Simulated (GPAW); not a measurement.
# Mn2Ge (P1) in GPAW: single point with PBEsol

Aim: the single point of Mn2Ge with PBEsol.

Program: GPAW 26.7.0. These are calculated values, not measurements. Logs are shortened: lines on timing, memory, paths and dates and some standing lists are left out, and cuts for length are marked. The log counts tension as positive stress, the text compression.

**1. The cell of the first run**

The typed cell holds 3 atoms: a = 3.862 Å, b = 3.862 Å, c = 3.862 Å, α = 60.00°, β = 60.00°, γ = 60.00°.

The cell comes from a database or a generator and needn't be the stable form of this composition.

**2. Single point, PBEsol, collinear spin, ferromagnetic start (atoms moved at random, drawn with an rms of 0.05 Å)**

Input file run.py:

```python
from ase import Atoms
from ase.dft.bandgap import bandgap
from ase.io import write
from ase.units import GPa
from ase.parallel import parprint
from gpaw import GPAW, PW, setup_paths

setup_paths.insert(0, '.')

atoms = Atoms(['Ge', 'Mn', 'Mn'],
              cell=[[0.0, 2.730959, 2.730959],
                    [2.730959, 0.0, 2.730959],
                    [2.730959, 2.730959, 0.0]],
              scaled_positions=[[0.758419, 0.754288, 0.747398],
                                [0.229056, 0.260007, 0.248013],
                                [-0.006189, -0.007147, -0.002289]],
              pbc=True)
atoms.set_initial_magnetic_moments([0.0, 4.0, 4.0])

calc = GPAW(mode=PW(600),
            xc='PBEsol',
            kpts={'size': (8, 8, 8), 'gamma': True},
            occupations={'name': 'fermi-dirac', 'width': 0.05},
            nbands=32,
            convergence={'density': 1e-05, 'energy': 1e-05},
            maxiter=150,
            txt='gpaw.txt')
atoms.calc = calc
energy = atoms.get_potential_energy()
forces = atoms.get_forces()
stress = atoms.get_stress()
calc.write('gs.gpw')
write('result.traj', atoms)
parprint(f'Energy: {energy:.6f} eV')
parprint('Forces (eV/A):')
parprint(forces.round(4))
parprint('Stress (GPa):', (stress / GPa).round(3))
parprint('Moments:', calc.get_magnetic_moments().round(3))
parprint('Fermi level:', round(calc.get_fermi_level(), 4), 'eV')
parprint(f'Gap: {bandgap(calc)[0]:.4f} eV, direct: {bandgap(calc, direct=True)[0]:.4f} eV')
```

Potentials or basis: PAW data sets generated in the run's folder for this functional, pw.

Command:

```sh
$ gpaw-setup -f PBEsol Ge Mn
$ OMP_NUM_THREADS=1 mpirun -n 4 gpaw python run.py
```

gpaw.txt:

```text
__  _  _
 | _ |_)|_||  |
 |__||  | ||/\| - 26.7.0

Input parameters:
  mode=PW(ecut=600.0),
  convergence={'density': 1e-05, 'energy': 1e-05},
  kpts=MonkhorstPack(size=(8, 8, 8), gamma=True),
  maxiter=150,
  nbands=32,
  occupations=Occupations(name='fermi-dirac', width=0.05),
  xc=XC(name='PBEsol')

Diagonalizing LCAO Hamiltonian
Converting LCAO to pw mode

                    Ge

           Mn

       Mn

Atoms  # Å, Bohr magnetons
|   | symbol |         x |         y |         z |    initial magnetic moments |
|---|--------|-----------|-----------|-----------|-----------------------------|
| 0 |     Ge |  4.101043 |  4.112324 |  4.131141 | ( 0.0000,  0.0000,  0.0000) |
| 1 |     Mn |  1.387382 |  1.302856 |  1.335611 | ( 0.0000,  0.0000,  4.0000) |
| 2 |     Mn | -0.025769 | -0.023153 | -0.036420 | ( 0.0000,  0.0000,  4.0000) |

Unit cell  # Å
| periodic |        x |        y |        z |  lengths |    angles |
|----------|----------|----------|----------|----------|-----------|
|      yes | 0.000000 | 2.730959 | 2.730959 | 3.862159 | 60.000000 |
|      yes | 2.730959 | 0.000000 | 2.730959 | 3.862159 | 60.000000 |
|      yes | 2.730959 | 2.730959 | 0.000000 | 3.862159 | 60.000000 |

Number of symmetries: 1
Symmetry operations  # r_c * U_cc + t_c -> r_c
|   | kind |            matrix            |
|---|------|------------------------------|
| 0 |  E   |  1, 0, 0,  0, 1, 0,  0, 0, 1 |

BZ-sampling:
  Number of BZ points: 512
  Number of IBZ points: 260

  Monkhorst-Pack size: [8, 8, 8]
  Monkhorst-Pack shift: [0.0625, 0.0625, 0.0625]

K-points  # in reciprocal-cell coordinates
|     |                                coordinates |     weight |
|-----|--------------------------------------------|------------|
|   0 | (  0.00000000,   0.00000000,   0.00000000) | 0.00195312 |
|   1 | (  0.00000000,   0.00000000,   0.12500000) | 0.00390625 |
|   2 | (  0.00000000,   0.00000000,   0.25000000) | 0.00390625 |
|   3 | (  0.00000000,   0.00000000,   0.37500000) | 0.00390625 |
|   4 | (  0.00000000,   0.00000000,   0.50000000) | 0.00195312 |
|   5 | (  0.00000000,   0.12500000,  -0.37500000) | 0.00390625 |
|   6 | (  0.00000000,   0.12500000,  -0.25000000) | 0.00390625 |
|   7 | (  0.00000000,   0.12500000,  -0.12500000) | 0.00390625 |
|   8 | (  0.00000000,   0.12500000,   0.00000000) | 0.00390625 |
|   9 | (  0.00000000,   0.12500000,   0.12500000) | 0.00390625 |
| ... |                                            |            |
| 259 | (  0.50000000,   0.50000000,   0.50000000) | 0.00195312 |

Plane wave coefficients: 1380
Cutoff: 600.0 eV

Spin-components: 2 (collinear spins)
Bands:           32
Projectors:      17
Spin-degeneracy: 1
Datatype:        complex128

Parallelization:
  kpt:    4
  domain: 1
  band:   1

Density:
  Valence electrons: 34.0
  Components: 2
  Grid points: [24 24 24]
  Charge: 0.0  # |e|

Potential:
  Grid points: [24 24 24]

species:
  Ge:
    name:    Germanium
    Z:       32.0
    valence: 4
    core:    28
    charge:  0.0  # [|e|]
    compensation charges:
      type: gauss
      rc: 0.32  # [Å]
      lmax: 2
    cutoffs:
      filter: 1.77  # [Å]
      core: 3.42  # [Å]
    projectors
    | kind |    occ | energy [eV] | rcut [Å] |
    |------|--------|-------------|----------|
    |   4s |  2.000 |     -11.738 |    1.005 |
    |   4p |  2.000 |      -3.898 |    1.005 |
    |    s |        |      15.473 |    1.005 |
    |    p |        |      23.314 |    1.005 |
    |    d |        |       0.000 |    1.005 |

    Using partial waves for Ge as LCAO basis

  Mn:
    name:    Manganese
    Z:       25.0
    valence: 15
    core:    10
    charge:  0.0  # [|e|]
    compensation charges:
      type: gauss
      rc: 0.38  # [Å]
      lmax: 2
    cutoffs:
      filter: 2.14  # [Å]
      core: 0.86  # [Å]
    projectors
    | kind |    occ | energy [eV] | rcut [Å] |
    |------|--------|-------------|----------|
    |   3s |  2.000 |     -85.624 |    1.275 |
    |   4s |  2.000 |      -5.124 |    1.275 |
    |   3p |  6.000 |     -54.486 |    1.281 |
    |   4p |  0.000 |      -1.348 |    1.281 |
    |   3d |  5.000 |      -6.794 |    1.138 |
    |    d |        |      20.417 |    1.138 |

    Using partial waves for Mn as LCAO basis

Reference energy: -120022.385296  # eV

eigensolver:
  PPCG
  Converge bands: occupied
  niter=2

density mixing:
  MSR1-Mixer
  Pratt-step length: 0.05
  Maximum mixing coefficient: 0.75
  Old densities: 10
  SVD Regularization: 0.005
  Good broyden scale: 1.0
  Trust region scale: 1.0
  Backstep threshold: 4.0
  History deletion threshold: 6.0
  Fourier metric: weight=20.0, sigma=0.015

occupation numbers:
  Fermi-Dirac:
    width: 0.0500  # eV

poisson solver:
  ecut: 4800.0  # eV

xc functional:
  name: PBEsol with 2 nearest neighbor stencil

convergence criteria:
- Maximum integral of absolute [dens]ity change: 1e-05 electrons / valence electron
- Maximum [total energy] change in last 3 cyles: 1e-05 eV / valence electron
- Maximum integral of absolute [eigenst]ate change: 4e-08 eV^2 / valence electron
maximum number of iterations: 150

SCF iterations
|iter     | |      energy | eigst |  dens |  magmom |
|---------|-|-------------|-------|-------|---------|
|iter:   1| |  -23.377629 | +0.21 |       |  +8.0153|
|iter:   2| |  -23.232143 | -2.36 | -0.89 |  +7.8821|
|iter:   3| |  -24.486547 | -2.19 | -0.93 |  +6.8368|
|iter:   4| |  -24.927048 | -1.57 | -0.76 |  +5.4409|
|iter:   5| |  -25.827653 | -1.75 | -0.93 |  +1.9181|
|iter:   6| |  -25.834703 | -2.17 | -0.93 |  +1.7330|
|iter:   7| |  -25.216721 | -2.41 | -1.04 |  +1.7983|
|iter:   8| |  -25.347330 | -3.04 | -1.54 |  +0.5798|
|iter:   9| |  -25.412747 | -3.08 | -1.65 |  +0.0059|
|iter:  10| |  -25.423821 | -3.97 | -2.12 |  +0.0200|
|iter:  11| |  -25.432068 | -3.86 | -2.32 |  -0.0399|
|iter:  12| |  -25.424961 | -4.07 | -2.20 |  -0.0030|
|iter:  13| |  -25.424661 | -5.78 | -2.34 |  +0.0441|
|iter:  14| |  -25.425405 | -5.48 | -2.38 |  +0.0958|
|iter:  15| |  -25.427383 | -5.48 | -2.35 |  +0.0612|
|iter:  16| |  -25.428183 | -6.13 | -2.36 |  +0.0769|
|iter:  17| |  -25.429003 | -5.60 | -2.32 |  +0.0432|
|iter:  18| |  -25.432099 | -5.21 | -2.29 |  +0.0486|
|iter:  19| |  -25.423014 | -4.32 | -2.30 |  +0.0487|
|iter:  20| |  -25.418630 | -4.46 | -2.45 |  +0.0500|
|iter:  21| |  -25.417942 | -4.66 | -2.71 |  +0.0304|
|iter:  22| |  -25.418074 | -5.43 | -3.14 |  +0.0013|
|iter:  23| |  -25.418043c| -6.03 | -3.36 |  +0.0079|
|iter:  24| |  -25.418050c| -6.58 | -3.72 |  +0.0014|
|iter:  25| |  -25.418049c| -7.99c| -4.34 |  +0.0009|
|iter:  26| |  -25.418050c| -8.05c| -4.56 |  +0.0001|
|iter:  27| |  -25.418049c| -7.89c| -5.02c|  -0.0001|

Converged in 27 steps
Energy contributions relative to reference atoms: (reference = -120022.385296)

Energy contributions:
  Kinetic:           8.942748
  Coulomb:          -7.869777
  Zero:              0.445497
  External:          0.000000
  Xc:              -26.928642
  Entropy:          -0.015749
  Spinorbit:         0.000000
  ----------------------------
  Free energy:     -25.425924
  Extrapolated:    -25.418049

dipole moment: (12.999119, 12.690278, 12.819771)  # |e|*Ang

Total magnetic moment: (0.000000, 0.000000, -0.000054)

Local magnetic moments
|        x |        y |         z |
|----------|----------|-----------|
| 0.000000 | 0.000000 | -0.000009 |  # Ge   0
| 0.000000 | 0.000000 | -0.000179 |  # Mn   1
| 0.000000 | 0.000000 |  0.000158 |  # Mn   2

Fermi level: 8.727
Eigenvalues  # (at kpt = [0.000, 0.000, 0.000])
| band index |      eig [eV] | occ [0-1] |      eig [eV] | occ [0-1] |
|------------|---------------|-----------|---------------|-----------|
|          0 |       -70.136 |     1.000 |       -70.136 |     1.000 |
|        ... |               |           |               |           |
|          9 |         6.032 |     1.000 |         6.032 |     1.000 |
|         10 |         6.054 |     1.000 |         6.054 |     1.000 |
|         11 |         6.110 |     1.000 |         6.110 |     1.000 |
|         12 |         6.486 |     1.000 |         6.485 |     1.000 |
|         13 |         6.516 |     1.000 |         6.516 |     1.000 |
|         14 |         7.595 |     1.000 |         7.595 |     1.000 |
|         15 |         7.676 |     1.000 |         7.676 |     1.000 |
|         16 |         7.843 |     1.000 |         7.843 |     1.000 |
|         17 |         9.894 |     0.000 |         9.894 |     0.000 |
|         18 |         9.904 |     0.000 |         9.904 |     0.000 |
|         19 |        13.847 |     0.000 |        13.847 |     0.000 |
|         20 |        13.853 |     0.000 |        13.853 |     0.000 |
|         21 |        14.002 |     0.000 |        14.002 |     0.000 |
|         22 |        14.317 |     0.000 |        14.317 |     0.000 |
|         23 |        17.660 |     0.000 |        17.660 |     0.000 |
|         24 |        17.723 |     0.000 |        17.722 |     0.000 |
|        ... |               |           |               |           |
|         31 |        23.288 |     0.000 |        23.288 |     0.000 |

No gap
No difference between direct/indirect transitions

Forces  # eV/Ang
|        x |        y |        z |
|----------|----------|----------|
| -0.30705 | -0.53939 | -0.73632 |  # Ge   0
| -0.12634 |  0.21580 |  0.07372 |  # Mn   1
|  0.43339 |  0.32360 |  0.66261 |  # Mn   2

Stress tensor  # eV/Ang^3
|         x |         y |         z |
|-----------|-----------|-----------|
|  0.036773 | -0.023482 | -0.010971 |
| -0.023482 |  0.034807 | -0.014620 |
| -0.010971 | -0.014620 |  0.036797 |

# Writing to gs.gpw (mode='')
```

Run time: 4.6 min. Hardware: 4 MPI ranks of Arm Neoverse V2, shared host; peak memory 0.3 GiB.

What came out:

* Free energy: -25.4259 eV
* Pressure: -5.8 GPa
* Largest force: 0.963 eV/Å
* Band gap on the k mesh: none (metal or under the smearing width)
* Net moment: 0.00 μB per cell

Forces on the atoms (eV/Å):
```
Ge  -0.307 -0.539 -0.736
Mn  -0.126  0.216  0.074
Mn   0.433  0.324  0.663
```

Caveat: the starting moments collapsed, and a magnetic state may lie lower.
